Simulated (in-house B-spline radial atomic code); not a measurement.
**Es⁷¹⁺: excited configurations**

How much energy does it take to promote electrons of Es⁷¹⁺ to other shells? Each configuration is solved by itself and compared with the reference.

Method: Dirac-Hartree-Fock, average of configuration, Fermi nucleus, basis-set limit. Code: in-house B-spline radial atomic code version 1.

### 1 The system

| Property | Result |
| --- | --- |
| element | einsteinium (Z = 99) |
| charge | +71 |
| electrons | 28 |
| configuration | [Ar] 3d10 |
| Hamiltonian | Dirac-Coulomb |
| nucleus | Fermi, rms radius 5.850 fm |

The outer shells:

[Ar] 3d10
```
[Ar] core
3d [↑↓][↑↓][↑↓][↑↓][↑↓]
```

Settings, as recorded:

```ini
Z = 99
electrons = 28.0
configuration = [Ar] 3d10
hamiltonian = dirac
method = hf
spin_polarised = False
nucleus = fermi
rms_radius = 5.850476623640732
mass_number = 252
atomic_mass = 252.082979173
speed_of_light = 137.035999084
```

The reference is known from an earlier run: -29127.828158 hartree in all. Up to eight levels, counted from the top:

```csv
orbital,occupation,energy (eV),<r> (bohr)
2s1/2,2,-31830.0,0.05016
2p1/2,2,-30941.0,0.04019
2p3/2,4,-25350.5,0.05130
3s1/2,2,-11601.4,0.1288
3p1/2,2,-11210.3,0.1203
3p3/2,4,-9821.21,0.1384
3d3/2,4,-9244.72,0.1187
3d5/2,6,-8972.42,0.1240
```

### 2 Configuration [Ne] 3s2 3p5 3d10 7p1

The settings differ from step 1 so:

```diff
@@ -2,3 +2,3 @@
 electrons = 28.0
-configuration = [Ar] 3d10
+configuration = [Ne] 3s2 3p5 3d10 7p1
 hamiltonian = dirac
```

From the run's result record (rounded, not every field):

```text
status: converged
iterations: 8
energy [hartree]: {"total": -28808.7433692, "kinetic": 37810.2585499, "nuclear": -70179.6841363, "coulomb": 3895.08184174, "exact_exchange": -334.399624435}
breit [hartree]: {"gaunt": 49.33115, "retardation": -4.853424, "frequency_dependence": -1.343853}
qed [hartree]: {"self_energy": 46.21751, "uehling": -13.04778, "wichmann_kroll": 0.750387}
recoil [hartree]: 0.03752963
total_with_corrections [hartree]: -28731.6518563
orbitals [hartree, bohr; first row names the columns]:
  - ["name", "occ", "eps", "<r>"]
  - ["1s1/2", 2.0, -5315.8783, 0.012197]
  - ["2s1/2", 2.0, -1176.535, 0.050133]
  - ["2p1/2", 2.0, -1144.0772, 0.040187]
  - ["2p3/2", 4.0, -938.31493, 0.051296]
  - ["3s1/2", 2.0, -430.84549, 0.12847]
  - ["3p1/2", 1.6667, -417.07437, 0.11988]
  - ["3p3/2", 3.3333, -365.71225, 0.13785]
  - ["3d3/2", 4.0, -344.77569, 0.11811]
  - ["3d5/2", 6.0, -334.6882, 0.12337]
  - ["7p1/2", 0.33333, -60.706386, 0.8754]
  - ["7p3/2", 0.66667, -57.745901, 0.92106]
sum_r [bohr^k]: {"-1": 709.1515, "1": 3.444952, "2": 1.253048}
energy_minus_base [hartree]: 319.084789
energy_minus_base_with_corrections [hartree]: 318.290354
```

Wall time 0.33 s (1 thread, shared host).

energy_minus_base is the energy less that of the reference run.

### 3 Run with [Ar] 3d9 4f1

The settings differ from step 2 so:

```diff
@@ -2,3 +2,3 @@
 electrons = 28.0
-configuration = [Ne] 3s2 3p5 3d10 7p1
+configuration = [Ar] 3d9 4f1
 hamiltonian = dirac
```

From the record:

```text
status: converged
iterations: 8
energy [hartree]: {"total": -28962.0811815, "kinetic": 38026.9512463, "nuclear": -70625.5933163, "coulomb": 3973.80366338, "exact_exchange": -337.242774877}
breit [hartree]: {"gaunt": 49.76343, "retardation": -4.917718, "frequency_dependence": -1.377513}
qed [hartree]: {"self_energy": 46.32475, "uehling": -13.06195, "wichmann_kroll": 0.7514442}
recoil [hartree]: 0.03755657
total_with_corrections [hartree]: -28884.5611893
orbitals [hartree, bohr; first row names the columns]:
  - ["name", "occ", "eps", "<r>"]
  - ["1s1/2", 2.0, -5311.8765, 0.012198]
  - ["2s1/2", 2.0, -1173.6542, 0.050141]
  - ["2p1/2", 2.0, -1141.0948, 0.040167]
  - ["2p3/2", 4.0, -935.47596, 0.051256]
  - ["3s1/2", 2.0, -428.44714, 0.12851]
  - ["3p1/2", 2.0, -414.18553, 0.11996]
  - ["3p3/2", 4.0, -362.81533, 0.13801]
  - ["3d3/2", 3.6, -342.28401, 0.11816]
  - ["3d5/2", 5.4, -332.17935, 0.12344]
  - ["4f5/2", 0.42857, -168.52143, 0.2334]
  - ["4f7/2", 0.57143, -167.34239, 0.23632]
sum_r [bohr^k]: {"-1": 713.6558, "1": 2.786009, "2": 0.3994615}
energy_minus_base [hartree]: 165.746976
energy_minus_base_with_corrections [hartree]: 165.381021
```

Run time: 0.38 s. Hardware: 1 thread, shared host.

### 4 [Ar] 3d9 4s1

The settings differ from step 3 so:

```diff
@@ -2,3 +2,3 @@
 electrons = 28.0
-configuration = [Ar] 3d9 4f1
+configuration = [Ar] 3d9 4s1
 hamiltonian = dirac
```

From the record:

```text
status: converged
iterations: 7
energy [hartree]: {"total": -29008.0784498, "kinetic": 38140.6282279, "nuclear": -70784.0526857, "coulomb": 3972.87603617, "exact_exchange": -337.530028186}
breit [hartree]: {"gaunt": 49.97364, "retardation": -4.936987, "frequency_dependence": -1.373551}
qed [hartree]: {"self_energy": 46.58914, "uehling": -13.13839, "wichmann_kroll": 0.7555322}
recoil [hartree]: 0.03781622
total_with_corrections [hartree]: -28930.17124
orbitals [hartree, bohr; first row names the columns]:
  - ["name", "occ", "eps", "<r>"]
  - ["1s1/2", 2.0, -5311.1839, 0.012199]
  - ["2s1/2", 2.0, -1173.5935, 0.050146]
  - ["2p1/2", 2.0, -1140.8401, 0.040178]
  - ["2p3/2", 4.0, -935.35113, 0.05127]
  - ["3s1/2", 2.0, -428.80662, 0.12849]
  - ["3p1/2", 2.0, -414.40208, 0.11997]
  - ["3p3/2", 4.0, -363.0486, 0.13803]
  - ["3d3/2", 3.6, -342.45917, 0.11817]
  - ["3d5/2", 5.4, -332.36706, 0.12344]
  - ["4s1/2", 1.0, -213.84606, 0.25276]
sum_r [bohr^k]: {"-1": 715.2581, "1": 2.803886, "2": 0.4097904}
energy_minus_base [hartree]: 119.749708
energy_minus_base_with_corrections [hartree]: 119.770971
```

Run time: 0.26 s. Hardware: 1 thread, shared host.

Radial density 4πr²n(r) and radial functions P(r) = rR(r):

```csv
r (bohr),4πr²n,3d5/2,4s1/2
0.00101,34.65,0.0001,0.4249
0.00144,52.28,0.0002,0.5138
0.00205,75.78,0.0007,0.6040
0.00293,104.5,0.0018,0.6818
0.00419,133.9,0.0049,0.7192
0.00599,155.0,0.0131,0.6735
0.00856,158.2,0.0342,0.4909
0.0122,144.4,0.0857,0.1301
0.0175,135.8,0.2076,-0.4009
0.0250,158.4,0.4655,-0.9130
0.0357,186.9,0.9490,-1.0300
0.0510,164.6,1.6986,-0.3518
0.0728,135.7,2.5347,0.9238
0.104,156.5,2.9471,1.4888
0.149,112.6,2.4133,0.0325
0.212,32.73,1.2268,-2.0638
0.303,5.925,0.3100,-2.0788
0.433,0.4711,0.0290,-0.6771
0.619,0.003728,0.0007,-0.0609
0.885,9.690e-07,0.0000,-0.0010
```

Clear maxima of the radial density (full grid of the record): 0.0072, 0.036, 0.10 bohr.

X-ray form factor of the spherical density:

| sinθ/λ (1/Å) | f (electrons) |
| --- | --- |
| 0 | 28.000 |
| 0.1 | 27.970 |
| 0.2 | 27.880 |
| 0.3 | 27.730 |
| 0.4 | 27.524 |
| 0.6 | 26.947 |
| 0.8 | 26.174 |
| 1 | 25.233 |
| 1.4 | 22.985 |
| 1.8 | 20.475 |
| 2.5 | 16.125 |
| 4 | 9.337 |
| 6 | 5.716 |

### 5 Configuration [Ar] 3d9 4d1

The settings differ from step 4 so:

```diff
@@ -2,3 +2,3 @@
 electrons = 28.0
-configuration = [Ar] 3d9 4s1
+configuration = [Ar] 3d9 4d1
 hamiltonian = dirac
```

From the record:

```text
status: converged
iterations: 7
energy [hartree]: {"total": -28972.9648871, "kinetic": 38042.0371417, "nuclear": -70648.0899249, "coulomb": 3970.0669215, "exact_exchange": -336.979025389}
breit [hartree]: {"gaunt": 49.85836, "retardation": -4.931623, "frequency_dependence": -1.378454}
qed [hartree]: {"self_energy": 46.32735, "uehling": -13.0611, "wichmann_kroll": 0.7513968}
recoil [hartree]: 0.03757874
total_with_corrections [hartree]: -28895.3613795
orbitals [hartree, bohr; first row names the columns]:
  - ["name", "occ", "eps", "<r>"]
  - ["1s1/2", 2.0, -5311.639, 0.012198]
  - ["2s1/2", 2.0, -1173.5904, 0.050149]
  - ["2p1/2", 2.0, -1140.9779, 0.040175]
  - ["2p3/2", 4.0, -935.42839, 0.051268]
  - ["3s1/2", 2.0, -428.73254, 0.12852]
  - ["3p1/2", 2.0, -414.4447, 0.11998]
  - ["3p3/2", 4.0, -363.09335, 0.13803]
  - ["3d3/2", 3.6, -342.53124, 0.11817]
  - ["3d5/2", 5.4, -332.43996, 0.12343]
  - ["4d3/2", 0.4, -180.9221, 0.25692]
  - ["4d5/2", 0.6, -177.27295, 0.26335]
sum_r [bohr^k]: {"-1": 713.883, "1": 2.811948, "2": 0.4155838}
energy_minus_base [hartree]: 154.863271
energy_minus_base_with_corrections [hartree]: 154.580831
```

Run time: 0.28 s. Hardware: 1 thread, shared host.

### 6 [Ne] 3s2 3p5 3d10 6d1

The settings differ from step 5 so:

```diff
@@ -2,3 +2,3 @@
 electrons = 28.0
-configuration = [Ar] 3d9 4d1
+configuration = [Ne] 3s2 3p5 3d10 6d1
 hamiltonian = dirac
```

From the record:

```text
status: converged
iterations: 7
energy [hartree]: {"total": -28826.8319652, "kinetic": 37825.179617, "nuclear": -70226.6738817, "coulomb": 3909.17187463, "exact_exchange": -334.509575122}
breit [hartree]: {"gaunt": 49.32396, "retardation": -4.854048, "frequency_dependence": -1.341589}
qed [hartree]: {"self_energy": 46.21082, "uehling": -13.04666, "wichmann_kroll": 0.7503073}
recoil [hartree]: 0.03755191
total_with_corrections [hartree]: -28749.7516203
orbitals [hartree, bohr; first row names the columns]:
  - ["name", "occ", "eps", "<r>"]
  - ["1s1/2", 2.0, -5315.3691, 0.012197]
  - ["2s1/2", 2.0, -1175.9823, 0.050134]
  - ["2p1/2", 2.0, -1143.5257, 0.040187]
  - ["2p3/2", 4.0, -937.76141, 0.051297]
  - ["3s1/2", 2.0, -430.34516, 0.12849]
  - ["3p1/2", 1.6667, -416.56547, 0.11989]
  - ["3p3/2", 3.3333, -365.21778, 0.13787]
  - ["3d3/2", 4.0, -344.26902, 0.11813]
  - ["3d5/2", 6.0, -334.18553, 0.12338]
  - ["6d3/2", 0.4, -77.437257, 0.65523]
  - ["6d5/2", 0.6, -76.41143, 0.66474]
sum_r [bohr^k]: {"-1": 709.6261, "1": 3.200357, "2": 0.8274578}
energy_minus_base [hartree]: 300.996192
energy_minus_base_with_corrections [hartree]: 300.19059
```

Run time: 0.3 s. Hardware: 1 thread, shared host.

### 7 Energies above the reference

| net move | configuration | energy above the reference (eV) | with Breit, QED, recoil (eV) | largest <r> (bohr) |
| --- | --- | --- | --- | --- |
| 3d → 4s | [Ar] 3d9 4s1 | 3258.56 | 3259.13 | 0.253 |
| 3d → 4d | [Ar] 3d9 4d1 | 4214.04 | 4206.36 | 0.263 |
| 3d → 4f | [Ar] 3d9 4f1 | 4510.20 | 4500.25 | 0.236 |
| 3p → 6d | [Ne] 3s2 3p5 3d10 6d1 | 8190.52 | 8168.60 | 0.665 |
| 3p → 7p | [Ne] 3s2 3p5 3d10 7p1 | 8682.74 | 8661.12 | 0.921 |

Quantum defects of the promoted electron, δ = n − ζ/√(−2ε) with ζ = 72 and ε its orbital energy in hartree:

| promotion | δ |
| --- | --- |
| 3d → 4s | 0.518 |
| 3d → 4d | 0.192 |
| 3d → 4f | 0.070 |
| 3p → 6d | 0.191 |
| 3p → 7p | 0.357 |

At the bottom stands 3d → 4s (3258.56 eV), at the top 3p → 7p (8682.74 eV). Of those tabulated, the defect is largest for 4s (0.52) and least for 4f (0.07); at this charge much of the defect is relativistic. Two partly filled shells share a symmetry and can mix in the average, which may lower the energy, for: 3d → 4d; 3p → 7p. These are averages over configurations, without correlation, not spectroscopic levels.
